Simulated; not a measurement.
# SiGeN+ (quintet): from Hartree-Fock to the top rungs, cc-pVDZ, part 2 of 2

Gaussian basis; cc-pVDZ, core rule «outside noble gas», up to 20 orbitals frozen. Earlier steps stand in the parts before.

### 8 CCSDT(Q) on UHF

The input, in.yaml:

```yaml
crystal:
  periodic: [false, false, false]
  atoms:
    - {symbol: Ge, position_ang: [0.000000, 0.000000, 2.097500]}
    - {symbol: Si, position_ang: [0.000000, 0.000000, -0.218800]}
    - {symbol: N, position_ang: [0.000000, 0.000000, -1.878700]}
basis:
  gaussian: {orbitals: cc-pVDZ}
total_charge: 1
magnetization: {spin_polarized: true, initial_magnetization: 4}
correlation: {method: ccsdt_q, electrons: outside_noble_gas}
```

Command:

```console
dft run in.yaml --threads 1 --pin off --events-out ev --progress --plain --max-ram 2393MiB
```

The log of the run, cut to the lines that bear on the results:

```text
Functional definition: HF
  name "HF"
  cite "Fock, Z. Phys. 61, 126 (1930) doi:10.1007/BF01340294"
  parent pbe
[...]
1114 factors; integrals over basis functions are off by at most 2.0e-7 eV
[...]
mean field -65805.42425748 eV, -2418.3047369437 hartree, gradient 2.4e-6 eV, S^2 6.079997; 10 other end points of the search recorded, 0 dependent functions left out
determinant -65805.42425748 eV, -2418.3047369437 hartree, with singles and doubles -65812.11644139 eV, -2418.5506701664 hartree
determinant -65804.40058118 eV, -2418.2671175336 hartree, with singles and doubles -65811.72548020 eV, -2418.5363026076 hartree
determinant -65803.11227836 eV, -2418.2197732781 hartree, with singles and doubles -65809.48656748 eV, -2418.4540240829 hartree
determinant -65802.66743667 eV, -2418.2034256476 hartree, with singles and doubles -65809.47665934 eV, -2418.4536599652 hartree
determinant -65805.42425748 eV, -2418.3047369437 hartree, with singles and doubles -65812.11874641 eV, -2418.5507548744 hartree
determinant -65804.40058118 eV, -2418.2671175336 hartree, with singles and doubles -65811.76279025 eV, -2418.5376737268 hartree
20 core orbitals not correlated: weight in the atoms' cores, before any rotation towards them, 1.000 or more for the frozen orbitals, at most 0.000 for the correlated occupied ones
reference -65805.42425748 eV, -2418.3047369437 hartree; 8, 4 occupied and 31, 35 virtual orbitals, 1114 factors
second order -5.54062345 eV of doubles, -0.00000000 eV of singles
cycle   1  -6.31280074 eV  change   -7.7e-1 eV  update   1.0e-1
[...]
cycle  27  -7.02171461 eV  change   -5.9e-7 eV  update   9.3e-7
perturbative correction -0.02453115 eV, -0.0009015032 hartree
Total energy: -65812.47050324 eV, -2418.5636816992 hartree
```

It took 59 s on 1 thread of Arm Neoverse V1, shared host; peak memory 0.48 GiB.

From the report: ⟨S²⟩ of the determinant 6.080 (pure quintet: 6.00); correlation -7.0462 eV; T1 0.028; largest double amplitude 0.12.

### 9 CASSCF and MRCISD+Q, 10 electrons in 11 orbitals

in.yaml, as its differences from that of step 8:

```diff
@@ -9,3 +9,3 @@
 total_charge: 1
-magnetization: {spin_polarized: true, initial_magnetization: 4}
-correlation: {method: ccsdt_q, electrons: outside_noble_gas}
+magnetization: {spin_polarized: false, initial_magnetization: 4}
+correlation: {method: fic_mrcisd_q, electrons: outside_noble_gas, active_space: {window: {electrons: 10, orbitals: 11}, shells: [{species: Ge, l: s, shell: 4}, {species: Ge, l: p, shell: 4}, {species: "N", l: p, shell: 2}, {species: Si, l: s, shell: 3}, {species: Si, l: p, shell: 3}]}}
```

Launched as before.

The log of the run, cut to the lines that bear on the results:

```text
Functional definition: HF
  name "HF"
  cite "Fock, Z. Phys. 61, 126 (1930) doi:10.1007/BF01340294"
  parent pbe
[...]
1114 factors; integrals over basis functions are off by at most 2.0e-7 eV
[...]
mean field -65805.14140625 eV, -2418.2943423529 hartree, gradient 4.8e-6 eV, S^2 6.000000; 15 other end points of the search recorded, 0 dependent functions left out
reference -65805.14140625 eV, -2418.2943423529 hartree; 28, 24 occupied and 31, 35 virtual orbitals, 1114 factors
state -65807.31562778 eV, -2418.3742435204 hartree
contracted CI cycle   1: correlation 0.00000000 eV, 0.0000000000 hartree, residual 1.82e1 eV
contracted CI cycle   2: correlation -4.55481906 eV, -0.1673865129 hartree, residual 3.16e0 eV
contracted CI cycle   3: correlation -4.70645293 eV, -0.1729589551 hartree, residual 6.96e-1 eV
contracted CI cycle   4: correlation -4.71412439 eV, -0.1732408759 hartree, residual 1.99e-1 eV
contracted CI cycle   5: correlation -4.71475941 eV, -0.1732642127 hartree, residual 6.79e-2 eV
contracted CI cycle   6: correlation -4.71483189 eV, -0.1732668762 hartree, residual 2.22e-2 eV
contracted CI cycle   7: correlation -4.71483941 eV, -0.1732671526 hartree, residual 6.98e-3 eV
contracted CI cycle   8: correlation -4.71484022 eV, -0.1732671823 hartree, residual 2.47e-3 eV
contracted CI cycle   9: correlation -4.71484033 eV, -0.1732671862 hartree, residual 9.57e-4 eV
state -65807.31562778 eV, -2418.3742435204 hartree; corrected -65812.42955803 eV, -2418.5621769907 hartree
Total energy: -65812.42955803 eV, -2418.5621769907 hartree
Checks for a lower state left out: starts, orbital_swaps
```

It took 27 s on 1 thread of Arm Neoverse V1, shared host; peak memory 0.95 GiB.

From the report: 13,570 determinants; active occupations 1.98, 1.97, 1.91, 1.00, 1.00, 0.98, 0.98, 0.07, 0.05, 0.05, 0.02.

### 10 CASSCF and MRCISD+Q(relaxed), 10 electrons in 11 orbitals

The input, in.yaml:

```yaml
crystal:
  periodic: [false, false, false]
  atoms:
    - {symbol: Ge, position_ang: [0.000000, 0.000000, 2.097500]}
    - {symbol: Si, position_ang: [0.000000, 0.000000, -0.218800]}
    - {symbol: N, position_ang: [0.000000, 0.000000, -1.878700]}
basis:
  gaussian: {orbitals: cc-pVDZ}
total_charge: 1
magnetization: {spin_polarized: false, initial_magnetization: 4}
correlation: {method: fic_mrcisd_q_relaxed, electrons: outside_noble_gas, active_space: {window: {electrons: 10, orbitals: 11}, shells: [{species: Ge, l: s, shell: 4}, {species: Ge, l: p, shell: 4}, {species: "N", l: p, shell: 2}, {species: Si, l: s, shell: 3}, {species: Si, l: p, shell: 3}]}}
```

Same command.

The log of the run, cut to the lines that bear on the results:

```text
Functional definition: HF
  name "HF"
  cite "Fock, Z. Phys. 61, 126 (1930) doi:10.1007/BF01340294"
  parent pbe
[...]
1114 factors; integrals over basis functions are off by at most 2.0e-7 eV
[...]
mean field -65805.14140625 eV, -2418.2943423529 hartree, gradient 4.8e-6 eV, S^2 6.000000; 15 other end points of the search recorded, 0 dependent functions left out
reference -65805.14140625 eV, -2418.2943423529 hartree; 28, 24 occupied and 31, 35 virtual orbitals, 1114 factors
state -65807.31562778 eV, -2418.3742435204 hartree
contracted CI cycle   1: correlation -0.00000000 eV, -0.0000000000 hartree, residual 1.82e1 eV
contracted CI cycle   2: correlation -4.55481906 eV, -0.1673865129 hartree, residual 3.33e0 eV
contracted CI cycle   3: correlation -4.72140454 eV, -0.1735084166 hartree, residual 9.79e-1 eV
contracted CI cycle   4: correlation -4.73702523 eV, -0.1740824664 hartree, residual 3.83e-1 eV
contracted CI cycle   5: correlation -4.73952497 eV, -0.1741743300 hartree, residual 1.84e-1 eV
contracted CI cycle   6: correlation -4.74014798 eV, -0.1741972251 hartree, residual 8.94e-2 eV
contracted CI cycle   7: correlation -4.74029188 eV, -0.1742025134 hartree, residual 4.54e-2 eV
contracted CI cycle   8: correlation -4.74032765 eV, -0.1742038280 hartree, residual 2.32e-2 eV
contracted CI cycle   9: correlation -4.74033757 eV, -0.1742041926 hartree, residual 1.24e-2 eV
contracted CI cycle  10: correlation -4.74034043 eV, -0.1742042977 hartree, residual 6.72e-3 eV
contracted CI cycle  11: correlation -4.74034121 eV, -0.1742043262 hartree, residual 3.58e-3 eV
contracted CI cycle  12: correlation -4.74034142 eV, -0.1742043340 hartree, residual 1.66e-3 eV
state -65807.31562778 eV, -2418.3742435204 hartree; corrected -65812.46356859 eV, -2418.5634268557 hartree
Total energy: -65812.46356859 eV, -2418.5634268557 hartree
Checks for a lower state left out: starts, orbital_swaps
```

Wall time 32 s (1 thread of Arm Neoverse V1, shared host); peak memory 0.97 GiB.

From the report: 13,570 determinants; active occupations 1.98, 1.97, 1.91, 1.00, 1.00, 0.98, 0.98, 0.07, 0.05, 0.05, 0.02.

### 11 CASSCF and NEVPT2, 10 electrons in 11 orbitals

The input, in.yaml:

```yaml
crystal:
  periodic: [false, false, false]
  atoms:
    - {symbol: Ge, position_ang: [0.000000, 0.000000, 2.097500]}
    - {symbol: Si, position_ang: [0.000000, 0.000000, -0.218800]}
    - {symbol: N, position_ang: [0.000000, 0.000000, -1.878700]}
basis:
  gaussian: {orbitals: cc-pVDZ}
total_charge: 1
magnetization: {spin_polarized: false, initial_magnetization: 4}
correlation: {method: sc_nevpt2, electrons: outside_noble_gas, active_space: {window: {electrons: 10, orbitals: 11}, shells: [{species: Ge, l: s, shell: 4}, {species: Ge, l: p, shell: 4}, {species: "N", l: p, shell: 2}, {species: Si, l: s, shell: 3}, {species: Si, l: p, shell: 3}]}}
```

Launched as before.

The log of the run, cut to the lines that bear on the results:

```text
Functional definition: HF
  name "HF"
  cite "Fock, Z. Phys. 61, 126 (1930) doi:10.1007/BF01340294"
  parent pbe
[...]
1114 factors; integrals over basis functions are off by at most 2.0e-7 eV
[...]
mean field -65805.14140625 eV, -2418.2943423529 hartree, gradient 4.8e-6 eV, S^2 6.000000; 15 other end points of the search recorded, 0 dependent functions left out
reference -65805.14140625 eV, -2418.2943423529 hartree; 28, 24 occupied and 31, 35 virtual orbitals, 1114 factors
state -65807.31562778 eV, -2418.3742435204 hartree
state -65807.31562778 eV, -2418.3742435204 hartree; corrected -65811.46557168 eV, -2418.5267511457 hartree
Total energy: -65811.46557168 eV, -2418.5267511457 hartree
Checks for a lower state left out: starts, orbital_swaps
```

Run time: 20 s. Hardware: 1 thread of Arm Neoverse V1, shared host.

From the report: 13,570 determinants; active occupations 1.98, 1.97, 1.91, 1.00, 1.00, 0.98, 0.98, 0.07, 0.05, 0.05, 0.02.

### 12 How many determinants matter

Natural occupations of the CASSCF valence state about the gap (report; correlated orbitals 1 to 10): 1.977, 1.971, 1.911, 1.000, 1.000, 0.980, 0.980, 0.070, 0.048, 0.048. The count of effectively unpaired electrons, Σ n²(2 − n)², is 4.07; a single determinant of this spin has 4.

### 13 All levels against the top one

No level here is safe as a reference; RCCSDT(Q) serves as a yardstick only. Rows without a time come out of other runs: HF, MP2 and CCSD of CCSD(T), CCSDT of CCSDT(Q), CASSCF and MRCISD of the multireference runs.

Differences are taken before rounding.

| method | energy from the lowest ROHF (meV) | from RCCSDT(Q) (meV) | time |
| --- | --- | --- | --- |
| ROHF | 0.0 | +7324.7 |  |
| UHF | -282.9 | +7041.8 |  |
| RMP2 | -5854.7 | +1470.0 |  |
| UMP2 | -5823.5 | +1501.2 |  |
| CISD | -6356.1 | +968.6 | 19 s |
| RCCSD | -6969.7 | +355.0 |  |
| UCCSD | -6977.4 | +347.3 |  |
| RCCSD(T) | -7240.9 | +83.7 | 29 s |
| UCCSD(T) | -7242.2 | +82.4 | 20 s |
| BCCD(T) | -7239.9 | +84.8 | 30 s |
| RCCSDT | -7301.1 | +23.6 |  |
| UCCSDT | -7304.7 | +20.0 |  |
| RCCSDT(Q) | -7324.7 | 0 | 71 s |
| UCCSDT(Q) | -7329.2 | -4.5 | 59 s |
| CASSCF valence | -2174.3 | +5150.4 |  |
| NEVPT2 valence | -6324.3 | +1000.4 | 20 s |
| MRCISD valence | -6889.2 | +435.5 |  |
| MRCISD+Q valence | -7288.3 | +36.4 | 27 s |
| MRCISD+Q(relaxed) valence | -7322.3 | +2.4 | 32 s |

Among the levels timed on like hardware and quicker than the yardstick, those that no quicker one beats, quickest first: CISD (19 s, +968.6 meV); UCCSD(T) (20 s, +82.4 meV); MRCISD+Q valence (27 s, +36.4 meV); MRCISD+Q(relaxed) valence (32 s, +2.4 meV).

### 14 Outcome

What follows sums up all 2 parts.

| quantity | value |
| --- | --- |
| RCCSDT(Q) from the ROHF energy | -7.3247 eV |
| RMP2 from RCCSDT(Q) | +1470.0 meV |
| UMP2 from RCCSDT(Q) | +1501.2 meV |
| RCCSD from RCCSDT(Q) | +355.0 meV |
| RCCSD(T) from RCCSDT(Q) | +83.7 meV |
| UCCSD(T) from RCCSDT(Q) | +82.4 meV |
| UCCSDT(Q) from RCCSDT(Q) | -4.5 meV |
| NEVPT2 valence from RCCSDT(Q) | +1000.4 meV |
| MRCISD+Q valence from RCCSDT(Q) | +36.4 meV |
| MRCISD+Q(relaxed) valence from RCCSDT(Q) | +2.4 meV |
| T1 diagnostic | 0.027 |
| effectively unpaired electrons | 4.07 |

What this shows: RCCSD(T) lands +83.7 meV from the yardstick (1.1 % of the correlation energy). One determinant dominates.

With open shells the CI space here admits some triples and quadruples, so it is larger than plain CISD.
